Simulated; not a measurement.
**YbCu4Ni (F-43m): energies of magnetic orders**


Method: DFT PBE, scalar-relativistic, plane waves, PAW.

## Step 1: The system as given

The structure is cubic, space group F-43m (No. 216). The conventional cell has a = 6.999 Å, b = 6.999 Å, c = 6.999 Å, α = 90.00°, β = 90.00°, γ = 90.00°. Yb (site symmetry -43m) is surrounded by 12 Cu at 2.90 Å and 4 Ni at 3.03 Å. Cu (site symmetry 3m) is surrounded by 6 Cu at 2.45 to 2.49 Å. Around Ni (site symmetry -43m) lie 12 Cu at 2.90 Å and 4 Yb at 3.03 Å.

Coordinates:

```cif
data_structure
_symmetry_space_group_name_H-M 'F-43m'
_symmetry_Int_Tables_number 216
_cell_length_a 6.9991
_cell_length_b 6.9991
_cell_length_c 6.9991
_cell_angle_alpha 90.000
_cell_angle_beta 90.000
_cell_angle_gamma 90.000
_cell_volume 342.86
loop_
_atom_site_label
_atom_site_type_symbol
_atom_site_symmetry_multiplicity
_atom_site_Wyckoff_symbol
_atom_site_fract_x
_atom_site_fract_y
_atom_site_fract_z
_atom_site_occupancy
Yb1 Yb 4 a 0.00000 0.00000 0.00000 1
Cu1 Cu 16 e 0.37602 0.12398 0.87602 1
Ni1 Ni 4 c 0.25000 0.25000 0.25000 1
```

An earlier run at PBE left this cell at 14.286 Å³/atom and -0.02 GPa (10×10×10 mesh).

## Step 2: Ferromagnetic, larger cell

Contents of input.yaml:

```yaml
crystal:
  lattice:
    - [0.0, 3.4995377308, -3.4995377308]
    - [0.0, 3.4995377308, 3.4995377308]
    - [6.9990754616, 0.0, 0.0]
  atoms:
    - { symbol: Yb, position: [0.0, 0.0, 0.0] }
    - { symbol: Cu, position: [0.0, 0.7520494127, 0.3760247064] }
    - { symbol: Cu, position: [0.0, 1.2479505873, 0.3760247064] }
    - { symbol: Cu, position: [0.2479505873, 1.0, 0.6239752936] }
    - { symbol: Cu, position: [-0.2479505873, 1.0, 0.6239752936] }
    - { symbol: Ni, position: [0.0, 1.5, 0.75], spin: 0.8 }
    - { symbol: Yb, position: [0.5, 0.5, 0.5] }
    - { symbol: Cu, position: [0.5, 1.2520494127, 0.8760247064] }
    - { symbol: Cu, position: [0.5, 1.7479505873, 0.8760247064] }
    - { symbol: Cu, position: [0.7479505873, 1.5, 1.1239752936] }
    - { symbol: Cu, position: [0.2520494127, 1.5, 1.1239752936] }
    - { symbol: Ni, position: [0.5, 2.0, 1.25], spin: 0.8 }
basis:
  ecutwfc: 420
  ecutrho_ratio: 4
kpoints:
  mp_grid: { grid: [6, 6, 6] }
hamiltonian:
  xc: pbe
scf:
  occupations: { method: gaussian, width: 0.05 }
  lower_state_search: "off"
output:
  forces: true
  stress: true
  eigenvalues: true
  populations: true
magnetization:
  spin_polarized: true
```

The run is started by

```bash
> dft run input.yaml --threads 4 --pin off --max-ram 10240MiB --backend cpu --events-out ev --progress --plain --runs-dir out
```

Log, cut to the lines that bear on the results:

```text
Warning: RAYON_NUM_THREADS=4 ignored (pool sized by the plan → 4); use --threads N
Yb: projections on atomic orbitals take those of the free atom [Kr 4d10] 4f14 5s2 5p6 5d0 6s2, of charge +0.00 (hamiltonian.pseudopotentials.projection_atoms); the dataset's partial waves leave at most 1.5e-4 of an orbital's norm unspanned inside its sphere
[...]
Pseudopotentials: kind: paw
Pseudopotential: Yb, paw, valence charge 24, recommended cutoff 420 eV (normal), Yb.paw
Pseudopotential: Cu, paw, valence charge 19, recommended cutoff 420 eV (normal), Cu.paw
Pseudopotential: Ni, paw, valence charge 18, recommended cutoff 420 eV (normal), Ni.paw
Functional definition: PBE
[...]
Crystal: 12 atoms, lattice volume = 171.432 Å³
Basis set: ecut = 420 eV, 3347 PW (Γ), exchange–correlation on 72×72×96 points (8 copies of the dense FFT grid, shifted against one another)
Bands: 143, of which v1, the nominal top of the filled ones, is band 118 counted from 1 (117 counted from 0)
Symmetry: 16 space group operations
Space group: F-43m (ITA 216), of the structure as read, at distance tolerance 5.6e-5 Å
Magnetic group: BNS 216.74 (UNI 1576), of the structure as read, at distance tolerance 5.6e-5 Å
k-points: 40 of 216 (time reversal used)
[...]
Starting moments: Σ|m| = 1.6 μB on 2 of 12 sites
[...]
SCF iter   1: F=—  HF=-92293.114492 eV  |F-HF|=—  |Δ(HF+E_count)|=         —  Δρ=2.16e-1 (↑1.88e-1 ↓2.16e-1)  dr2=2.20e2  dr2_m=1.99e0  M=0.066 μB ∫|m|=0.203 μB  β_m=0.30  ethr=3.10e-3  ⟨swp⟩=4.2  Hψ=45095  notcnv=0  defer=305
[...]
WARN: the starting moments were not kept: the SCF closed with an absolute magnetisation of 9.1e-6 μB, where they sum to 1.6 μB in size (2 sites). That is at most 0.1 of that sum. Measured as dr2_m measures the in/out step, that magnetisation stands 2.5e-11 eV from none, at or under the [...]
SCF converged after 35 iterations
Magnetization: -0.0000 μB (118.0000 up, 118.0000 down)
Absolute magnetization: 0.0000 μB (∫|ρ↑−ρ↓|, with the PAW one-centre terms)
Spin contamination: 0.0000 ħ² per cell (⟨S²⟩ above its minimum at these occupations)
[...]
Free energy (F): -92271.863001 eV
[...]
E sigma→0 (E₀):  -92271.857642 eV
Entropy (-TS):   -0.010717 eV (-0.893 meV/atom)
Fermi energy:    15.910738 eV
[...]
--- Forces (eV/Å), atoms counted from 1 ---
  atom   1  Yb    -0.00000000     0.00000000     0.00000000
  atom   2  Cu    -0.00008765     0.00433297     0.00433297
  atom   3  Cu    -0.00008765    -0.00433297    -0.00433297
  atom   4  Cu     0.00008765    -0.00433297     0.00433297
  atom   5  Cu     0.00008765     0.00433297    -0.00433297
  atom   6  Ni     0.00000000    -0.00000000    -0.00000000
  atom   7  Yb    -0.00000000     0.00000000     0.00000000
  atom   8  Cu    -0.00008765     0.00433297     0.00433297
[...]
--- Stress (GPa, compression-positive) ---
       -0.067984       0.000000       0.000000
        0.000000      -0.098174      -0.000000
        0.000000      -0.000000      -0.098174
  P = ⅓ Tr σ = -0.0881 GPa (-0.881 kbar)
--- Band table (eV; the first three rows and the last of 80) ---
[...]
--- Löwdin populations: 12 sites ---
  site symbol       q [e]    m [muB]
     0     Yb     25.0360    -0.0000
     1     Cu     18.6233    -0.0000
     2     Cu     18.6233    -0.0000
     3     Cu     18.6233    -0.0000
     4     Cu     18.6233    -0.0000
     5     Ni     17.7542     0.0000
     6     Yb     25.0360    -0.0000
     7     Cu     18.6233    -0.0000
     8     Cu     18.6233    -0.0000
     9     Cu     18.6233    -0.0000
    10     Cu     18.6233    -0.0000
    11     Ni     17.7542     0.0000
  spilling = 0.006073 (of n_electrons = 236.000000)
```

Run time: 1.7 min. Hardware: 4 threads of Intel Xeon 6975P-C (Granite Rapids), shared host; peak memory 1.7 GiB.

Result: volume 14.286 Å³/atom, pressure -0.09 GPa, no gap, no moment left.

## Step 3: Antiferromagnetic, propagation vector (1, 0, 0)

Edit input.yaml of step 2 so:

```diff
@@ -17,3 +17,3 @@
     - { symbol: Cu, position: [0.2520494127, 1.5, 1.1239752936] }
-    - { symbol: Ni, position: [0.5, 2.0, 1.25], spin: 0.8 }
+    - { symbol: Ni, position: [0.5, 2.0, 1.25], spin: -0.8 }
 basis:
```

The run is started by

```bash
> dft run input.yaml --threads 4 --pin off --max-ram 10240MiB --backend cpu --events-out ev --progress --plain --runs-dir out
```

Log, cut to the lines that bear on the results:

```text
Warning: RAYON_NUM_THREADS=4 ignored (pool sized by the plan → 4); use --threads N
Yb: projections on atomic orbitals take those of the free atom [Kr 4d10] 4f14 5s2 5p6 5d0 6s2, of charge +0.00 (hamiltonian.pseudopotentials.projection_atoms); the dataset's partial waves leave at most 1.5e-4 of an orbital's norm unspanned inside its sphere
[...]
[... 5 set-up lines as earlier in the session ...]
[...]
Crystal: 12 atoms, lattice volume = 171.432 Å³
Basis set: ecut = 420 eV, 3347 PW (Γ), exchange–correlation on 72×72×96 points (8 copies of the dense FFT grid, shifted against one another)
Bands: 143, of which v1, the nominal top of the filled ones, is band 118 counted from 1 (117 counted from 0)
Symmetry: 8 space group operations
[...]
WARN: the starting moments were not kept: the SCF closed with an absolute magnetisation of 2.4e-5 μB, where they sum to 1.6 μB in size (2 sites). That is at most 0.1 of that sum. Measured as dr2_m measures the in/out step, that magnetisation stands 3.2e-10 eV from none, at or under the [...]
  atom   2  Cu    -0.00008564     0.00433405     0.00433405
  atom   3  Cu    -0.00008564    -0.00433405    -0.00433405
  atom   4  Cu     0.00008564    -0.00433405     0.00433405
  atom   5  Cu     0.00008564     0.00433405    -0.00433405
  atom   6  Ni     0.00000000     0.00000000    -0.00000000
  atom   7  Yb    -0.00000000     0.00000000     0.00000000
  atom   8  Cu    -0.00008564     0.00433405     0.00433405
[...]
--- Stress (GPa, compression-positive) ---
       -0.067899       0.000000       0.000000
        0.000000      -0.098097       0.000000
       -0.000000       0.000000      -0.098097
  P = ⅓ Tr σ = -0.0880 GPa (-0.880 kbar)
--- Band table (eV; the first three rows and the last of 80) ---
[...]
--- Löwdin populations: 12 sites ---
  site symbol       q [e]    m [muB]
     0     Yb     25.0359    -0.0000
     1     Cu     18.6233    -0.0000
     2     Cu     18.6233    -0.0000
     3     Cu     18.6233     0.0000
     4     Cu     18.6233     0.0000
     5     Ni     17.7543     0.0000
     6     Yb     25.0359    -0.0000
     7     Cu     18.6233     0.0000
     8     Cu     18.6233     0.0000
     9     Cu     18.6233    -0.0000
    10     Cu     18.6233    -0.0000
    11     Ni     17.7543    -0.0000
  spilling = 0.006073 (of n_electrons = 236.000000)
```

Run time: 47 s. Hardware: 4 threads of Intel Xeon 6975P-C (Granite Rapids), shared host; peak memory 1.5 GiB.

Read off: volume 14.286 Å³/atom, pressure -0.09 GPa, no gap, no moment left.

In this order, neighbours among magnetic atoms: 4 of 12 parallel, 6 of 6 parallel (shell by shell, nearest first).

## Step 4: Ferromagnetic, larger cell

Contents of input.yaml:

```yaml
crystal:
  lattice:
    - [-3.4995377308, -3.4995377308, 6.9990754616]
    - [-6.9990754616, -3.4995377308, 3.4995377308]
    - [-3.4995377308, -6.9990754616, 3.4995377308]
  atoms:
    - { symbol: Yb, position: [0.0, 0.0, 0.0] }
    - { symbol: Cu, position: [0.9400617659, -0.5640370595, -0.5640370595] }
    - { symbol: Cu, position: [1.4359629405, -0.5640370595, -1.0599382341] }
    - { symbol: Cu, position: [1.1880123532, -0.8119876468, -0.8119876468] }
    - { symbol: Cu, position: [1.4359629405, -1.0599382341, -0.5640370595] }
    - { symbol: Ni, position: [1.875, -1.125, -1.125], spin: 0.8 }
    - { symbol: Yb, position: [0.5, 0.5, 0.5] }
    - { symbol: Cu, position: [1.4400617659, -0.0640370595, -0.0640370595] }
    - { symbol: Cu, position: [1.9359629405, -0.0640370595, -0.5599382341] }
    - { symbol: Cu, position: [1.6880123532, -0.3119876468, -0.3119876468] }
    - { symbol: Cu, position: [1.9359629405, -0.5599382341, -0.0640370595] }
    - { symbol: Ni, position: [2.375, -0.625, -0.625], spin: 0.8 }
basis:
  ecutwfc: 420
  ecutrho_ratio: 4
kpoints:
  mp_grid: { grid: [8, 8, 8] }
hamiltonian:
  xc: pbe
scf:
  occupations: { method: gaussian, width: 0.05 }
  lower_state_search: "off"
output:
  forces: true
  stress: true
  eigenvalues: true
  populations: true
magnetization:
  spin_polarized: true
```

The run is started by

```bash
> dft run input.yaml --threads 4 --pin off --max-ram 10240MiB --backend cpu --events-out ev --progress --plain --runs-dir out
```

Log, cut to the lines that bear on the results:

```text
Warning: RAYON_NUM_THREADS=4 ignored (pool sized by the plan → 4); use --threads N
[...]
Yb: projections on atomic orbitals take those of the free atom [Kr 4d10] 4f14 5s2 5p6 5d0 6s2, of charge +0.00 (hamiltonian.pseudopotentials.projection_atoms); the dataset's partial waves leave at most 1.5e-4 of an orbital's norm unspanned inside its sphere
[...]
[... 5 set-up lines as earlier in the session ...]
[...]
Crystal: 12 atoms, lattice volume = 171.432 Å³
Basis set: ecut = 420 eV, 3381 PW (Γ), FFT grids on a1−a3, a2−a3, a3, exchange–correlation on 72×72×120 points (8 copies of the dense FFT grid, shifted against one another)
Bands: 143, of which v1, the nominal top of the filled ones, is band 118 counted from 1 (117 counted from 0)
Symmetry: 12 space group operations
[...]
WARN: the starting moments were not kept: the SCF closed with an absolute magnetisation of 3.8e-5 μB, where they sum to 1.6 μB in size (2 sites). That is at most 0.1 of that sum. Measured as dr2_m measures the in/out step, that magnetisation stands 7.0e-10 eV from none, at or under the [...]
  atom   2  Cu     0.00138131     0.00138131     0.00256797
  atom   3  Cu     0.00138131    -0.00256797    -0.00138131
  atom   4  Cu    -0.00176243    -0.00176243     0.00176243
  atom   5  Cu    -0.00256797     0.00138131    -0.00138131
  atom   6  Ni     0.00025581     0.00025581    -0.00025581
  atom   7  Yb     0.00131167     0.00131167    -0.00131167
  atom   8  Cu     0.00138131     0.00138131     0.00256797
[...]
--- Stress (GPa, compression-positive) ---
       -0.044370      -0.020087       0.020087
       -0.020087      -0.044370       0.020087
        0.020087       0.020087      -0.044370
  P = ⅓ Tr σ = -0.0444 GPa (-0.444 kbar)
--- Band table (eV; the first three rows and the last of 130) ---
[...]
--- Löwdin populations: 12 sites ---
  site symbol       q [e]    m [muB]
     0     Yb     25.0320     0.0000
     1     Cu     18.6244    -0.0000
     2     Cu     18.6244    -0.0000
     3     Cu     18.6240    -0.0000
     4     Cu     18.6244    -0.0000
     5     Ni     17.7529     0.0000
     6     Yb     25.0320     0.0000
     7     Cu     18.6244    -0.0000
     8     Cu     18.6244    -0.0000
     9     Cu     18.6240    -0.0000
    10     Cu     18.6244    -0.0000
    11     Ni     17.7529     0.0000
  spilling = 0.006085 (of n_electrons = 236.000000)
```

It took 2.5 min on 4 threads of Intel Xeon 6975P-C (Granite Rapids), shared host; peak memory 2.4 GiB.

In short: volume 14.286 Å³/atom, pressure -0.04 GPa, a metal on this mesh, no moment left.

(Part 1 of 2 ends here.)
